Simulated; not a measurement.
# Sr3Mg: a listed cell, distorted in several ways

A set of self-consistent runs on Sr3Mg under moves of single atoms, random distortions, further strains and shifts, distortions that keep the symmetry, to map its energy surface near the listed cell.

Program: an electronic-structure code. Level of theory: DFT PBEsol, scalar-relativistic, plane waves, PAW. These are calculated values, not measurements.

## (1) The starting structure

It takes space group Fm-3m (No. 225, cubic). Conventional cell: a = 8.892 Å, b = 8.892 Å, c = 8.892 Å, α = 90.00°, β = 90.00°, γ = 90.00°. Sr (site symmetry m-3m) is surrounded by 8 Sr at 3.85 Å. Around Sr (site symmetry -43m) lie 4 Mg at 3.85 Å and 4 Sr at 3.85 Å. Around Mg (site symmetry m-3m) lie 8 Sr at 3.85 Å.

Structure file:

```
Sr Mg
1.0
     0.00000    4.44593    4.44593
     4.44593    0.00000    4.44593
     4.44593    4.44593    0.00000
Sr Mg
3 1
Direct
  0.50000 0.50000 0.50000
  0.75000 0.75000 0.75000
  0.25000 0.25000 0.25000
  0.00000 0.00000 0.00000
```

The structure comes from the Materials Project (structure only).

## (2) A distortion of lower symmetry

Against the listed cell: strain xx, yy, zz, yz, xz, xy = -2.3, -3.2, -1.2, +0.0, +0.0, +0.0 %; atoms moved by 0.15 Å root mean square, at most 0.25 Å.

input.yaml reads:

```yaml
crystal:
  lattice:
    - [0.0, 4.3051699195, 4.3907095742]
    - [4.3429158482, 0.0, 4.3907095742]
    - [4.3429158482, 4.3051699195, 0.0]
  atoms:
    - { symbol: Sr, position: [0.4822949507, 0.5177050493, 0.4822949507] }
    - { symbol: Sr, position: [0.7449446147, 0.7550553853, 0.7449446147] }
    - { symbol: Sr, position: [0.2449446147, 0.2550553853, 0.2449446147] }
    - { symbol: Mg, position: [0.0278158198, -0.0278158198, 0.0278158198] }
basis:
  ecutwfc: 420
kpoints:
  mp_grid: { grid: [8, 8, 8] }
hamiltonian:
  xc: pbesol
scf:
  occupations: { method: gaussian, width: 0.1 }
output:
  forces: true
  stress: true
  eigenvalues: true
  populations: true
```

The program printed, shortened:

```text
Warning: RAYON_NUM_THREADS=1 ignored (pool sized by the plan → 1); use --threads N
[...]
Pseudopotentials: kind: paw
Pseudopotential: Sr, paw, valence charge 10, recommended cutoff 420 eV (normal), Sr.paw
Pseudopotential: Mg, paw, valence charge 10, recommended cutoff 420 eV (normal), Mg.paw
Functional definition: PBEsol
[...]
Crystal: 4 atoms, lattice volume = 164.186 Å³
Basis set: ecut = 420 eV, 3199 PW (Γ), exchange–correlation on 90×90×90 points (8 copies of the dense FFT grid, shifted against one another)
Bands: 24, of which v1, the nominal top of the filled ones, is band 20 counted from 1 (19 counted from 0)
Symmetry: 4 space group operations
Space group: Fmm2 (ITA 42), of the structure as read, at distance tolerance 5.5e-5 Å
k-points: 95 of 512 (time reversal used)
[...]
SCF iter   1: F=—  HF=-12388.480523 eV  |F-HF|=—  |Δ(HF+E_count)|=         —  Δρ=1.75e-3  dr2=6.03e-3  ethr=1.77e-3  ⟨swp⟩=8.4  Hψ=12304  notcnv=0
[...]
SCF iter   6: F=-12388.480066 eV  HF=-12388.480066 eV  |F-HF|=1.14e-8  |Δ(HF+E_count)|=   2.44e-7  Δρ=3.60e-6  dr2=3.79e-8  ethr=2.50e-10  ⟨swp⟩=8.8  Hψ=12952  notcnv=0
[...]
SCF converged after 6 iterations
Free energy (F): -12388.480066 eV
[...]
E sigma→0 (E₀):  -12388.472879 eV
Entropy (-TS):   -0.014375 eV (-3.594 meV/atom)
Fermi energy:    5.886886 eV
[...]
--- Forces (eV/Å), atoms counted from 1 ---
  atom   1  Sr     0.00000000     0.22096561     0.00000000
  atom   2  Sr     0.00000000     0.02848861     0.00000000
  atom   3  Sr     0.00000000     0.02848861     0.00000000
  atom   4  Mg     0.00000000    -0.27798962     0.00000000
[...]
--- Stress (GPa, compression-positive) ---
        0.630814       0.000000       0.000000
        0.000000       0.657959       0.000000
        0.000000       0.000000       0.573632
  P = ⅓ Tr σ = 0.6208 GPa (6.208 kbar)
--- Band table (eV; the first three rows and the last of 95) ---
  k-point 0: bands = ["-69.6932", "-36.6343", "-36.6341", "-36.6322", "-30.3486", "-30.1417", "-30.1362", "-12.4613", "-12.4542", "-12.4367", "-12.2264", "-12.2188", "-12.2117", "-12.0881", "-12.0878", "-12.0869", "1.5965", "5.7382", "5.8558", "5.8755", "5.9566", "6.1408", "7.0130", "7.0215"]
[...]
--- Löwdin populations: 4 sites ---
  site symbol       q [e]
     0     Sr      9.4036
     1     Sr      9.3924
     2     Sr      9.3924
     3     Mg      9.5654
  spilling = 0.056154 (of n_electrons = 40.000000)
```

Wall time 17 s (1 thread of an x86-64 CPU, shared host); peak memory 0.62 GiB.

By site:

| atom | Löwdin electrons |
| --- | --- |
| Sr1 | 9.40 |
| Sr2 | 9.39 |
| Sr3 | 9.39 |
| Mg4 | 9.57 |

The Löwdin counts miss 2.25 of the 40 electrons, which the atomic orbitals do not span, so they are no charges.

Sizes of the forces (eV/Å): Sr1 0.22, Sr2 0.03, Sr3 0.03, Mg4 0.28.

## (3) A distortion that keeps the symmetry

What differs from the listed cell: strain xx, yy, zz, yz, xz, xy = -1.4, -1.4, -1.4, +0.0, +0.0, +0.0 %.

input.yaml reads:

```yaml
crystal:
  lattice:
    - [0.0, 4.3819955554, 4.3819955554]
    - [4.3819955554, 0.0, 4.3819955554]
    - [4.3819955554, 4.3819955554, 0.0]
  atoms:
    - { symbol: Sr, position: [0.5, 0.5, 0.5] }
    - { symbol: Sr, position: [0.75, 0.75, 0.75] }
    - { symbol: Sr, position: [0.25, 0.25, 0.25] }
    - { symbol: Mg, position: [0.0, 0.0, 0.0] }
basis:
  ecutwfc: 420
kpoints:
  mp_grid: { grid: [8, 8, 8] }
hamiltonian:
  xc: pbesol
scf:
  occupations: { method: gaussian, width: 0.1 }
output:
  forces: true
  stress: true
  eigenvalues: true
```

The program printed, shortened:

```text
Warning: RAYON_NUM_THREADS=1 ignored (pool sized by the plan → 1); use --threads N
[...]
[... 4 set-up lines as earlier in the session ...]
[...]
Crystal: 4 atoms, lattice volume = 168.285 Å³
Basis set: ecut = 420 eV, 3287 PW (Γ), exchange–correlation on 90×90×90 points (8 copies of the dense FFT grid, shifted against one another)
Bands: 24, of which v1, the nominal top of the filled ones, is band 20 counted from 1 (19 counted from 0)
Symmetry: 48 space group operations
Space group: Fm-3m (ITA 225), of the structure as read, at distance tolerance 5.5e-5 Å
k-points: 29 of 512
[...]
SCF iter   1: F=—  HF=-12388.536079 eV  |F-HF|=—  |Δ(HF+E_count)|=         —  Δρ=1.67e-3  dr2=5.98e-3  ethr=1.77e-3  ⟨swp⟩=8.7  Hψ=3731  notcnv=0
[...]
SCF iter   6: F=-12388.535648 eV  HF=-12388.535648 eV  |F-HF|=2.55e-9  |Δ(HF+E_count)|=   2.82e-7  Δρ=2.34e-6  dr2=7.92e-9  ethr=2.50e-10  ⟨swp⟩=8.5  Hψ=3853  notcnv=0
[...]
SCF converged after 6 iterations
Free energy (F): -12388.535648 eV
[...]
E sigma→0 (E₀):  -12388.527774 eV
Entropy (-TS):   -0.015748 eV (-3.937 meV/atom)
Fermi energy:    5.702862 eV
[...]
--- Forces (eV/Å), atoms counted from 1 ---
  atom   1  Sr    -0.00000000     0.00000000    -0.00000000
  atom   2  Sr    -0.00000000     0.00000000    -0.00000000
  atom   3  Sr    -0.00000000    -0.00000000    -0.00000000
  atom   4  Mg     0.00000000    -0.00000000     0.00000000
[...]
--- Stress (GPa, compression-positive) ---
        0.033757       0.000000       0.000000
       -0.000000       0.033757      -0.000000
        0.000000       0.000000       0.033757
  P = ⅓ Tr σ = 0.0338 GPa (0.338 kbar)
--- Band table (eV; the first three rows and the last of 29) ---
[... band rows left out ...]
[...]
```

Wall time 3.2 s (1 thread of an x86-64 CPU, shared host); peak memory 0.48 GiB.

## (4) A change within the space group

The change: strain xx, yy, zz, yz, xz, xy = -0.6, -0.6, -0.6, +0.0, +0.0, +0.0 %.

Edit input.yaml of step 3 so:

```diff
@@ -2,5 +2,5 @@
   lattice:
-    - [0.0, 4.3819955554, 4.3819955554]
-    - [4.3819955554, 0.0, 4.3819955554]
-    - [4.3819955554, 4.3819955554, 0.0]
+    - [0.0, 4.4172073051, 4.4172073051]
+    - [4.4172073051, 0.0, 4.4172073051]
+    - [4.4172073051, 4.4172073051, 0.0]
   atoms:
```

The program printed, shortened:

```text
Warning: RAYON_NUM_THREADS=1 ignored (pool sized by the plan → 1); use --threads N
[...]
[... 4 set-up lines as earlier in the session ...]
[...]
Crystal: 4 atoms, lattice volume = 172.375 Å³
Basis set: ecut = 420 eV, 3383 PW (Γ), exchange–correlation on 90×90×90 points (8 copies of the dense FFT grid, shifted against one another)
Bands: 24, of which v1, the nominal top of the filled ones, is band 20 counted from 1 (19 counted from 0)
[... 1 set-up line as earlier in the session ...]
Space group: Fm-3m (ITA 225), of the structure as read, at distance tolerance 5.6e-5 Å
k-points: 29 of 512
[...]
SCF iter   1: F=—  HF=-12388.531999 eV  |F-HF|=—  |Δ(HF+E_count)|=         —  Δρ=1.60e-3  dr2=5.61e-3  ethr=1.77e-3  ⟨swp⟩=8.7  Hψ=3758  notcnv=0
[...]
SCF iter   6: F=-12388.531740 eV  HF=-12388.531740 eV  |F-HF|=4.58e-10  |Δ(HF+E_count)|=   2.14e-7  Δρ=2.74e-6  dr2=9.81e-9  ethr=2.50e-10  ⟨swp⟩=8.3  Hψ=3902  notcnv=0
[...]
SCF converged after 6 iterations
Free energy (F): -12388.531740 eV
[...]
E sigma→0 (E₀):  -12388.523257 eV
Entropy (-TS):   -0.016965 eV (-4.241 meV/atom)
Fermi energy:    5.524336 eV
[...]
--- Forces (eV/Å), atoms counted from 1 ---
  atom   1  Sr    -0.00000000     0.00000000    -0.00000000
  atom   2  Sr    -0.00000000    -0.00000000    -0.00000000
  atom   3  Sr    -0.00000000     0.00000000     0.00000000
  atom   4  Mg     0.00000000     0.00000000     0.00000000
[...]
--- Stress (GPa, compression-positive) ---
       -0.333202       0.000000       0.000000
       -0.000000      -0.333202      -0.000000
        0.000000       0.000000      -0.333202
  P = ⅓ Tr σ = -0.3332 GPa (-3.332 kbar)
--- Band table (eV; the first three rows and the last of 29) ---
[... band rows left out ...]
[...]
```

It took 3.2 s on 1 thread of an x86-64 CPU, shared host; peak memory 0.48 GiB.

## (5) A distortion that keeps the symmetry

Against the listed cell: strain xx, yy, zz, yz, xz, xy = +4.5, +4.5, +4.5, +0.0, +0.0, +0.0 %.

Edit input.yaml of step 4 so:

```diff
@@ -2,5 +2,5 @@
   lattice:
-    - [0.0, 4.4172073051, 4.4172073051]
-    - [4.4172073051, 0.0, 4.4172073051]
-    - [4.4172073051, 4.4172073051, 0.0]
+    - [0.0, 4.6478620498, 4.6478620498]
+    - [4.6478620498, 0.0, 4.6478620498]
+    - [4.6478620498, 4.6478620498, 0.0]
   atoms:
```

The program printed, shortened:

```text
Warning: RAYON_NUM_THREADS=1 ignored (pool sized by the plan → 1); use --threads N
[...]
[... 4 set-up lines as earlier in the session ...]
[...]
Crystal: 4 atoms, lattice volume = 200.812 Å³
Basis set: ecut = 420 eV, 3839 PW (Γ), exchange–correlation on 90×90×90 points (8 copies of the dense FFT grid, shifted against one another)
Bands: 24, of which v1, the nominal top of the filled ones, is band 20 counted from 1 (19 counted from 0)
[... 1 set-up line as earlier in the session ...]
Space group: Fm-3m (ITA 225), of the structure as read, at distance tolerance 5.9e-5 Å
k-points: 29 of 512
[...]
SCF iter   1: F=—  HF=-12388.306628 eV  |F-HF|=—  |Δ(HF+E_count)|=         —  Δρ=1.41e-3  dr2=4.81e-3  ethr=1.77e-3  ⟨swp⟩=8.6  Hψ=3720  notcnv=0
[...]
SCF iter   6: F=-12388.306538 eV  HF=-12388.306538 eV  |F-HF|=2.88e-9  |Δ(HF+E_count)|=   2.78e-8  Δρ=2.25e-6  dr2=9.19e-9  ethr=2.50e-10  ⟨swp⟩=8.3  Hψ=3859  notcnv=0
[...]
SCF converged after 6 iterations
Free energy (F): -12388.306538 eV
[...]
E sigma→0 (E₀):  -12388.291030 eV
Entropy (-TS):   -0.031015 eV (-7.754 meV/atom)
Fermi energy:    4.474966 eV
[...]
--- Forces (eV/Å), atoms counted from 1 ---
  atom   1  Sr    -0.00000000     0.00000000    -0.00000000
  atom   2  Sr     0.00000000     0.00000000     0.00000000
  atom   3  Sr     0.00000000     0.00000000     0.00000000
  atom   4  Mg     0.00000000     0.00000000     0.00000000
[...]
--- Stress (GPa, compression-positive) ---
       -1.978637      -0.000000      -0.000000
       -0.000000      -1.978637       0.000000
       -0.000000      -0.000000      -1.978637
  P = ⅓ Tr σ = -1.9786 GPa (-19.786 kbar)
--- Band table (eV; the first three rows and the last of 29) ---
[... band rows left out ...]
[...]
```

It took 3.5 s on 1 thread of an x86-64 CPU, shared host; peak memory 0.49 GiB.

## (6) A single atom displaced

Against the listed cell: atom 4 (Mg) moved by 0.15 Å.

input.yaml reads:

```yaml
crystal:
  lattice:
    - [0.0, 4.445928, 4.445928]
    - [4.445928, 0.0, 4.445928]
    - [4.445928, 4.445928, 0.0]
  atoms:
    - { symbol: Sr, position: [0.5, 0.5, 0.5] }
    - { symbol: Sr, position: [0.75, 0.75, 0.75] }
    - { symbol: Sr, position: [0.25, 0.25, 0.25] }
    - { symbol: Mg, position: [0.0269527532, -0.0098314683, -0.0177420777] }
basis:
  ecutwfc: 420
kpoints:
  mp_grid: { grid: [8, 8, 8] }
hamiltonian:
  xc: pbesol
scf:
  occupations: { method: gaussian, width: 0.1 }
output:
  forces: true
  stress: true
  eigenvalues: true
```

The program printed, shortened:

```text
Warning: RAYON_NUM_THREADS=1 ignored (pool sized by the plan → 1); use --threads N
[...]
[... 4 set-up lines as earlier in the session ...]
[...]
Crystal: 4 atoms, lattice volume = 175.759 Å³
Basis set: ecut = 420 eV, 3479 PW (Γ), exchange–correlation on 90×90×90 points (8 copies of the dense FFT grid, shifted against one another)
Bands: 24, of which v1, the nominal top of the filled ones, is band 20 counted from 1 (19 counted from 0)
Symmetry: 1 space group operations
Space group: P1 (ITA 1), of the structure as read, at distance tolerance 5.6e-5 Å
k-points: 260 of 512 (time reversal used)
[...]
SCF iter   1: F=—  HF=-12388.513890 eV  |F-HF|=—  |Δ(HF+E_count)|=         —  Δρ=1.59e-3  dr2=5.43e-3  ethr=1.77e-3  ⟨swp⟩=8.3  Hψ=33410  notcnv=0
[...]
SCF iter   6: F=-12388.513492 eV  HF=-12388.513492 eV  |F-HF|=1.18e-9  |Δ(HF+E_count)|=   2.91e-7  Δρ=2.64e-6  dr2=1.47e-8  ethr=2.50e-10  ⟨swp⟩=8.9  Hψ=35816  notcnv=0
[...]
SCF converged after 6 iterations
Free energy (F): -12388.513492 eV
[...]
E sigma→0 (E₀):  -12388.504426 eV
Entropy (-TS):   -0.018132 eV (-4.533 meV/atom)
Fermi energy:    5.382132 eV
[...]
--- Forces (eV/Å), atoms counted from 1 ---
  atom   1  Sr     0.03218955    -0.01090811    -0.02018543
  atom   2  Sr    -0.06435763     0.02954695     0.04329558
  atom   3  Sr    -0.05853814     0.01225081     0.03396788
  atom   4  Mg     0.09072139    -0.03089505    -0.05708761
[...]
--- Stress (GPa, compression-positive) ---
       -0.581402      -0.016735      -0.031002
       -0.016735      -0.570827       0.010470
       -0.031002       0.010470      -0.574184
  P = ⅓ Tr σ = -0.5755 GPa (-5.755 kbar)
--- Band table (eV; the first three rows and the last of 260) ---
[... band rows left out ...]
[...]
```

Run time: 38 s. Hardware: 1 thread of an x86-64 CPU, shared host; peak memory 1 GiB.

## (7) Random moves and strain, cell strained

Against the listed cell: strain xx, yy, zz, yz, xz, xy = -1.7, -3.0, -0.2, -0.6, +2.0, -1.4 %; atoms moved by 0.03 Å root mean square, at most 0.04 Å.

input.yaml reads:

```yaml
crystal:
  lattice:
    - [0.0269423237, 4.2851187842, 4.4113831394]
    - [4.4603328067, -0.0885184265, 4.5268438896]
    - [4.3094380104, 4.2496847381, 0.0623763698]
  atoms:
    - { symbol: Sr, position: [0.4987527913, 0.4976911457, 0.5019309804] }
    - { symbol: Sr, position: [0.7483108139, 0.7549888347, 0.750695018] }
    - { symbol: Sr, position: [0.257148114, 0.2445905557, 0.2494894204] }
    - { symbol: Mg, position: [-0.0042094699, 0.0027272147, -0.0021154189] }
basis:
  ecutwfc: 420
kpoints:
  mp_grid: { grid: [8, 8, 8] }
hamiltonian:
  xc: pbesol
scf:
  occupations: { method: gaussian, width: 0.1 }
output:
  forces: true
  stress: true
  eigenvalues: true
```

The program printed, shortened:

```text
Warning: RAYON_NUM_THREADS=1 ignored (pool sized by the plan → 1); use --threads N
[...]
[... 4 set-up lines as earlier in the session ...]
[...]
Crystal: 4 atoms, lattice volume = 167.185 Å³
Basis set: ecut = 420 eV, 3273 PW (Γ), exchange–correlation on 90×90×90 points (8 copies of the dense FFT grid, shifted against one another)
Bands: 24, of which v1, the nominal top of the filled ones, is band 20 counted from 1 (19 counted from 0)
[... 1 set-up line as earlier in the session ...]
Space group: P1 (ITA 1), of the structure as read, at distance tolerance 5.5e-5 Å
k-points: 260 of 512 (time reversal used)
[...]
SCF iter   1: F=—  HF=-12388.510485 eV  |F-HF|=—  |Δ(HF+E_count)|=         —  Δρ=1.70e-3  dr2=6.42e-3  ethr=1.77e-3  ⟨swp⟩=8.6  Hψ=33824  notcnv=0
[...]
SCF iter   6: F=-12388.509696 eV  HF=-12388.509696 eV  |F-HF|=5.24e-9  |Δ(HF+E_count)|=   2.75e-7  Δρ=2.86e-6  dr2=2.42e-8  ethr=2.50e-10  ⟨swp⟩=8.7  Hψ=35082  notcnv=0
[...]
SCF converged after 6 iterations
Free energy (F): -12388.509696 eV
[...]
E sigma→0 (E₀):  -12388.501133 eV
Entropy (-TS):   -0.017127 eV (-4.282 meV/atom)
Fermi energy:    5.753922 eV
[...]
--- Forces (eV/Å), atoms counted from 1 ---
  atom   1  Sr    -0.00140312     0.02974097     0.06956909
  atom   2  Sr    -0.03991484    -0.08105630     0.01290478
  atom   3  Sr     0.04305959     0.01149539    -0.11079873
  atom   4  Mg    -0.00174367     0.03982255     0.02832526
[...]
--- Stress (GPa, compression-positive) ---
        0.182006       0.469646      -0.672735
        0.469646       0.282017       0.068576
       -0.672735       0.068576       0.116653
  P = ⅓ Tr σ = 0.1936 GPa (1.936 kbar)
--- Band table (eV; the first three rows and the last of 260) ---
[... band rows left out ...]
[...]
```

Run time: 35 s. Hardware: 1 thread of an x86-64 CPU, shared host; peak memory 1 GiB.

Sizes of the forces (eV/Å): Sr1 0.08, Sr2 0.09, Sr3 0.12, Mg4 0.05.

## (8) A distortion that keeps the symmetry

What differs from the listed cell: strain xx, yy, zz, yz, xz, xy = +2.4, +2.4, +2.4, +0.0, +0.0, +0.0 %.

input.yaml reads:

```yaml
crystal:
  lattice:
    - [0.0, 4.5526747313, 4.5526747313]
    - [4.5526747313, 0.0, 4.5526747313]
    - [4.5526747313, 4.5526747313, 0.0]
  atoms:
    - { symbol: Sr, position: [0.5, 0.5, 0.5] }
    - { symbol: Sr, position: [0.75, 0.75, 0.75] }
    - { symbol: Sr, position: [0.25, 0.25, 0.25] }
    - { symbol: Mg, position: [0.0, 0.0, 0.0] }
basis:
  ecutwfc: 420
kpoints:
  mp_grid: { grid: [8, 8, 8] }
hamiltonian:
  xc: pbesol
scf:
  occupations: { method: gaussian, width: 0.1 }
output:
  forces: true
  stress: true
  eigenvalues: true
```

The program printed, shortened:

```text
Warning: RAYON_NUM_THREADS=1 ignored (pool sized by the plan → 1); use --threads N
[...]
[... 4 set-up lines as earlier in the session ...]
[...]
Crystal: 4 atoms, lattice volume = 188.725 Å³
Basis set: ecut = 420 eV, 3695 PW (Γ), exchange–correlation on 90×90×90 points (8 copies of the dense FFT grid, shifted against one another)
Bands: 24, of which v1, the nominal top of the filled ones, is band 20 counted from 1 (19 counted from 0)
[... 1 set-up line as earlier in the session ...]
Space group: Fm-3m (ITA 225), of the structure as read, at distance tolerance 5.7e-5 Å
k-points: 29 of 512
[...]
SCF iter   1: F=—  HF=-12388.436713 eV  |F-HF|=—  |Δ(HF+E_count)|=         —  Δρ=1.46e-3  dr2=4.88e-3  ethr=1.77e-3  ⟨swp⟩=8.4  Hψ=3728  notcnv=0
[...]
SCF iter   6: F=-12388.436762 eV  HF=-12388.436762 eV  |F-HF|=1.84e-9  |Δ(HF+E_count)|=   2.50e-7  Δρ=2.83e-6  dr2=1.17e-8  ethr=2.50e-10  ⟨swp⟩=9.1  Hψ=3914  notcnv=0
[...]
SCF converged after 6 iterations
Free energy (F): -12388.436762 eV
[...]
E sigma→0 (E₀):  -12388.424512 eV
Entropy (-TS):   -0.024501 eV (-6.125 meV/atom)
Fermi energy:    4.883809 eV
[...]
--- Forces (eV/Å), atoms counted from 1 ---
  atom   1  Sr    -0.00000000    -0.00000000     0.00000000
  atom   2  Sr     0.00000000     0.00000000     0.00000000
  atom   3  Sr     0.00000000     0.00000000    -0.00000000
  atom   4  Mg     0.00000000    -0.00000000    -0.00000000
[...]
--- Stress (GPa, compression-positive) ---
       -1.441508      -0.000000      -0.000000
        0.000000      -1.441508       0.000000
       -0.000000       0.000000      -1.441508
  P = ⅓ Tr σ = -1.4415 GPa (-14.415 kbar)
--- Band table (eV; the first three rows and the last of 29) ---
[... band rows left out ...]
[...]
```

Wall time 3.4 s (1 thread of an x86-64 CPU, shared host); peak memory 0.5 GiB.

## (9) Results

```
step                                    case  energy (meV/atom)  pressure (GPa)  largest force (eV/Å)  gap on the mesh (eV)
   2          a distortion of lower symmetry               +0.0             0.6                  0.28                  0.00
   3    a distortion that keeps the symmetry              -13.7             0.0                  0.00                  0.00
   4         a change within the space group              -12.6            -0.3                  0.00                  0.00
   5    a distortion that keeps the symmetry              +45.5            -2.0                  0.00                  0.00
   6                 a single atom displaced               -7.9            -0.6                  0.11                  0.00
   7  random moves and strain, cell strained               -7.1             0.2                  0.12                  0.00
   8    a distortion that keeps the symmetry              +12.1            -1.4                  0.00                  0.00
```

Energies are counted from step 2, with the smearing taken to zero. A gap of 0.00 means none on the mesh at this level.

In words: Among the distorted cells of the listed formula and level the largest force, 0.28 eV/Å, acts on Mg4 in step 2. The pressure is 0.6 GPa in the smallest cell and -2.0 GPa in the largest; between them shape and moved atoms count too. The distorted cells of the listed formula and level show no gap on the mesh.
